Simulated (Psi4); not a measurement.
# DSD-PBEP86/def2-TZVP (core potential, density fitting for correlation) run of PbO (SMILES [O][Pb])

Aim: the vertical singlet–triplet gap of PbO at DSD-PBEP86/def2-TZVP (core potential, density fitting for correlation), from 2 runs. 

The results are computed with Psi4 1.11.

**What is known from experiment.**

The most precise values concern the v = 5 level of the excited C′ state of ²⁰⁸PbO. Double-resonance laser spectroscopy of the a–C′ band, on isotopically enriched vapour at 973 K, gives a rotational constant B₅ = 0.2395 ± 0.0003 cm⁻¹ [1]. Vibrational averaging puts B₅ below the equilibrium constant of C′. The vibrational energy is G(5) = 2625.1 ± 0.1 cm⁻¹, taking Te = 24947 cm⁻¹ from earlier work [1]; a revised Te would shift G(5) equally in the opposite sense.

Four other states were seen in emission to the ground state X from flames of lead vapour and ozone at 500–600 K [2]. The a–X (0,0) band lies at 15912 cm⁻¹ from a fit to band heads, and the B–X (0,0) head was observed at 22178 cm⁻¹ [2]. The terms linear in v′ are 478.4 cm⁻¹ for a and 502.0 cm⁻¹ for B, with quadratic terms of −2.5 and −3.8 cm⁻¹ [2]. The authors regard earlier literature constants for a, A and B as better determined than their own [2]. Minimum-to-minimum energies lie above the (0,0) positions by roughly 0.01–0.02 eV, since X has the larger zero-point energy.

For A, the part of the emission that follows laser excitation of the ozone gives a (0,0) head at 19708 cm⁻¹ and a linear term of 441.9 cm⁻¹, under a tentative assignment [2]. Individual heads depart from the A and b fits by up to several tens of cm⁻¹ [2].

The b state has a linear term of 441.0 cm⁻¹ and a head at 16297 cm⁻¹ assigned as (0,0) [2]. This assignment is tentative: the numbering rests on band positions without isotope shifts and could be off by a whole vibrational quantum.

Sources

[1] "Preparation and detection of states with simultaneous spin alignment and molecular orientation in PbO" (2008, arXiv:0807.4851)
[2] "A Study of the Chemiluminescence of the Pb + O3 Reactions" (1976, doi:10.6028/jres.080A.018)

This is context; the session makes no direct comparison.

## (1) The molecule

PbO: 2 atoms, total charge 0, spin state singlet. As SMILES, `[O][Pb]`. Geometry: the measured bond length.

Bond lengths: O1–Pb2 1.922 Å.

## (2) A single-point energy at DSD-PBEP86/def2-TZVP (core potential, density fitting for correlation)

job.json reads:

```json
{
 "schema_name": "qcschema_input",
 "schema_version": 1,
 "molecule": {
  "schema_name": "qcschema_molecule",
  "schema_version": 2,
  "symbols": ["O", "Pb"],
  "geometry": [0.0, 0.0, 0.0, 0.0, 0.0, 3.63170023],
  "molecular_charge": 0,
  "molecular_multiplicity": 1,
  "fix_symmetry": "c1"
 },
 "driver": "energy",
 "model": {
  "method": "dsd-pbep86",
  "basis": "def2-TZVP"
 },
 "keywords": {
  "puream": true,
  "e_convergence": 1e-09,
  "d_convergence": 1e-08,
  "scf_type": "pk",
  "dft_radial_points": 99,
  "dft_spherical_points": 590,
  "num_frozen_docc": 5
 }
}
```

Started as:

```bash
$ psi4 --qcschema job.json -n 1 --memory 1600MB
```

stdout:

```text
[...]
    !!!  WARNING: ECP capability is in beta. Please check occupations closely.  !!!
[...]
  Running in c1 symmetry.
[...]
  Nuclear repulsion =   48.462149641684498
[...]
  Multiplicity = 1
[...]
  Nalpha       = 15
  Nbeta        = 15
[...]
    Number of basis functions: 81
[...]
 WARNING: Atomic UHF is not converging! Try casting from a smaller basis or call Rob at CCMST.
   -------------------------
[...]
   @RKS iter   1:  -266.88301353120994   -1.58317e+00   1.16569e-02 DIIS/ADIIS
[...]
   @RKS iter  15:  -267.29372348048076   -1.25056e-12   7.16329e-10 DIIS
[...]
    Orbital Energies [Eh]
    ---------------------
    Doubly Occupied:
       1A    -19.996733     2A     -5.962620     3A     -3.702806
       4A     -3.702806     5A     -3.688430     6A     -1.109776
       7A     -1.028482     8A     -1.028482     9A     -1.015645
      10A     -1.015645    11A     -0.957815    12A     -0.557159
      13A     -0.341056    14A     -0.341056    15A     -0.334625
[...]
  @RKS Final Energy:  -267.29372348048076
   => Energetics <=
    Nuclear Repulsion Energy =             48.4621496416844977
    One-Electron Energy =                -536.9295443353393011
    Two-Electron Energy =                 228.2845859009526919
    DFT Exchange-Correlation Energy =      -7.1109146877786147
    Empirical Dispersion Energy =           0.0000000000000000
    VV10 Nonlocal Energy =                  0.0000000000000000
    Total Energy =                       -267.2937234804807076
[...]
 Multipole Moments:
 ------------------------------------------------------------------------------------
     Multipole            Electronic (a.u.)      Nuclear  (a.u.)        Total (a.u.)
 ------------------------------------------------------------------------------------
 L = 1.  Multiply by 2.5417464519 to convert [e a0] to [Debye]
 Dipole X            :          0.0000000            0.0000000            0.0000000
 Dipole Y            :         -0.0000000            0.0000000           -0.0000000
 Dipole Z            :         23.4542422          -21.2728729            2.1813692
 Magnitude           :                                                    2.1813692
[...]
```

The result, in JSON:

```text
{
 "driver": "energy",
 "model": {
  "method": "dsd-pbep86",
  "basis": "def2-TZVP"
 },
 "success": true,
 "return_result": -267.6414360095673,
 "properties": {
  "calcinfo_nbasis": 81,
  "calcinfo_nmo": 81,
  "calcinfo_nalpha": 15,
  "calcinfo_nbeta": 15,
  "calcinfo_natom": 2,
  "nuclear_repulsion_energy": 48.4621496416845,
  "return_energy": -267.6414360095673,
  "scf_one_electron_energy": -536.9295443353393,
  "scf_two_electron_energy": 228.2845859009527,
  "scf_xc_energy": -7.110914687778615,
  "scf_dipole_moment": [1.5769984152489155e-09, -8.789706150116708e-09, 2.1813692469210295],
  "scf_total_energy": -267.29372348048076,
  "scf_iterations": 15
 }
}
```

It took 4.2 s on 1 thread of AMD EPYC 9R45 (Zen 5), shared host; peak memory 0.51 GiB.

## (3) The triplet, same level

input.json reads:

```json
{
  "schema_name": "qcschema_input",
  "schema_version": 1,
  "molecule": {
    "schema_name": "qcschema_molecule",
    "schema_version": 2,
    "symbols": ["O", "Pb"],
    "geometry": [0.0, 0.0, 0.0, 0.0, 0.0, 3.63170023],
    "molecular_charge": 0,
    "molecular_multiplicity": 3,
    "fix_symmetry": "c1",
    "fix_com": true,
    "fix_orientation": true
  },
  "driver": "energy",
  "model": {
    "method": "dsd-pbep86",
    "basis": "def2-TZVP"
  },
  "keywords": {
    "reference": "uks",
    "puream": true,
    "e_convergence": 1e-09,
    "d_convergence": 1e-08,
    "scf_type": "pk",
    "dft_radial_points": 99,
    "dft_spherical_points": 590,
    "num_frozen_docc": 5,
    "maxiter": 100
  }
}
```

Started as:

```bash
$ psi4 --qcschema input.json -n 1 --memory 1600MB
```

stdout:

```text
[...]
    !!!  WARNING: ECP capability is in beta. Please check occupations closely.  !!!
[...]
  Running in c1 symmetry.
[...]
  Nuclear repulsion =   48.462149641684498
[...]
  Multiplicity = 3
[...]
  Nalpha       = 16
  Nbeta        = 14
[...]
    Number of basis functions: 81
[...]
 WARNING: Atomic UHF is not converging! Try casting from a smaller basis or call Rob at CCMST.
   -------------------------
[...]
   @UKS iter   1:  -266.84421357644436   -1.54439e+00   1.04393e-02 ADIIS/DIIS
[...]
   @UKS iter  24:  -267.23262943677275    5.33760e-11   8.64571e-09 DIIS
[...]
   @S^2 Observed:                2.022188048E+00
[...]
    Orbital Energies [Eh]
    ---------------------
    Alpha Occupied:
       1A    -20.067629     2A     -5.966349     3A     -3.704702
       4A     -3.702783     5A     -3.697231     6A     -1.205612
       7A     -1.030052     8A     -1.023681     9A     -1.022689
      10A     -1.021157    11A     -1.001820    12A     -0.630476
      13A     -0.454283    14A     -0.450239    15A     -0.435988
      16A     -0.216478
    Alpha Virtual:
      17A     -0.040085    18A      0.040054    19A      0.135647
      20A      0.143765    21A      0.186518    22A      0.230062
      23A      0.231849    24A      0.264278    25A      0.277045
[...]
  @UKS Final Energy:  -267.23262943677275
   => Energetics <=
    Nuclear Repulsion Energy =             48.4621496416844977
    One-Electron Energy =                -536.2170971938962794
    Two-Electron Energy =                 227.6340617934476427
    DFT Exchange-Correlation Energy =      -7.1117436780086072
    Empirical Dispersion Energy =           0.0000000000000000
    VV10 Nonlocal Energy =                  0.0000000000000000
    Total Energy =                       -267.2326294367727542
[...]
 Multipole Moments:
 ------------------------------------------------------------------------------------
     Multipole            Electronic (a.u.)      Nuclear  (a.u.)        Total (a.u.)
 ------------------------------------------------------------------------------------
 L = 1.  Multiply by 2.5417464519 to convert [e a0] to [Debye]
 Dipole X            :          0.0000011            0.0000000            0.0000011
 Dipole Y            :          0.0000053            0.0000000            0.0000053
 Dipole Z            :        -78.6143866           79.8974051            1.2830184
 Magnitude           :                                                    1.2830184
[...]
```

The result, in JSON:

```text
{
 "driver": "energy",
 "model": {
  "method": "dsd-pbep86",
  "basis": "def2-TZVP"
 },
 "success": true,
 "return_result": -267.5240805995781,
 "properties": {
  "calcinfo_nbasis": 81,
  "calcinfo_nmo": 81,
  "calcinfo_nalpha": 16,
  "calcinfo_nbeta": 14,
  "calcinfo_natom": 2,
  "nuclear_repulsion_energy": 48.4621496416845,
  "return_energy": -267.5240805995781,
  "scf_one_electron_energy": -536.2170971938963,
  "scf_two_electron_energy": 227.63406179344764,
  "scf_xc_energy": -7.111743678008607,
  "scf_dipole_moment": [1.1176061446975695e-06, 5.318701330590195e-06, 1.2830184321629758],
  "scf_total_energy": -267.23262943677275,
  "scf_iterations": 24
 }
}
```

Run time: 7.5 s. Hardware: 1 thread of AMD EPYC 9R45 (Zen 5), shared host; peak memory 0.51 GiB.

## (4) Results

At DSD-PBEP86/def2-TZVP (core potential, density fitting for correlation), 5 core orbitals frozen:

| quantity | value |
| --- | --- |
| singlet: total energy | -267.64144 Eh |
| singlet: HOMO energy (SCF part's orbitals) | -9.11 eV |
| singlet: LUMO energy (SCF part's orbitals) | -0.75 eV |
| singlet: HOMO–LUMO gap (SCF part's orbitals) | 8.36 eV |
| triplet: total energy | -267.52408 Eh |
| triplet: HOMO energy (SCF part's orbitals) (highest over α and β) | -5.89 eV |
| triplet: LUMO energy (SCF part's orbitals) (lowest over α and β) | -1.44 eV |
| triplet: ⟨S²⟩ | 2.022 |
| vertical energy of the triplet above the singlet | 3.193 eV |

What this shows: At this shape the triplet lies 3.19 eV (74 kcal/mol) above the singlet.
